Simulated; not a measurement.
**Se³⁺ in [Ar] 3d10 4s2 4p1: an all-electron calculation**

Aim: the levels, the sizes of the orbitals and the parts of the energy of the selenium ion Se3+.

The numbers are computed with a radial shooting solver on a logarithmic mesh, Libxc functionals (scalar-relativistic Kohn-Sham, XLYP, spin-unpolarised, spherical densities, point nucleus), except any that are marked as measured or tabulated.

### 1 What is computed

| Quantity | Value |
| --- | --- |
| element | selenium (Z = 34) |
| charge | +3 |
| electrons | 31 |
| configuration | [Ar] 3d10 4s2 4p1 |

The outer shells:

Se³⁺
```
[Ar] core
3d [↑↓][↑↓][↑↓][↑↓][↑↓]
4s [↑↓]
4p [↑ ][  ][  ]
```

### 2 Self-consistent calculation

Settings of this run:

```text
Z 34
configuration [Ar] 3d10 4s2 4p1 5s0 4d0
relativity scalar-relativistic
functional xlyp
spin unpolarised
nucleus point
c 137.035999084
```

Run with:

```sh
$ python run_ks.py task.json out
```

All runs below come from this command, one after another.

**Question.** What will this run give?

As calculated:

| quantity | value |
| --- | --- |
| total energy | -2428.45106 hartree |
| exchange-correlation share of it | 3.61 % |
| −T/E | 1.0205 |
| highest occupied level | 4p, -36.446 eV |
| most extended occupied level | 4p, <r> = 1.89 bohr |
| radius at density 0.001 e/bohr³ | 3.29 bohr |
| maxima of the radial density | 3 |
| ionisation energy, NIST | 42.947 (exp.) eV |

The radial density shows 3 maxima for 4 occupied principal shells; where shells overlap, one shows as a shoulder or not at all. Relativity lifts −T/E to 1.021. The top level binds by 36.446 eV, 85 % of the NIST ionisation energy of 42.947 eV; the potential of a semilocal functional falls off too fast, so its top eigenvalue is too shallow. Spin polarisation and multiplet splitting are left out.

**Sources of the measured values.**

NIST reports: ionisation energy of Se³⁺ 42.947 eV.

Time and hardware: the run behind this took 0.15 s of wall time on one thread (processor not recorded).
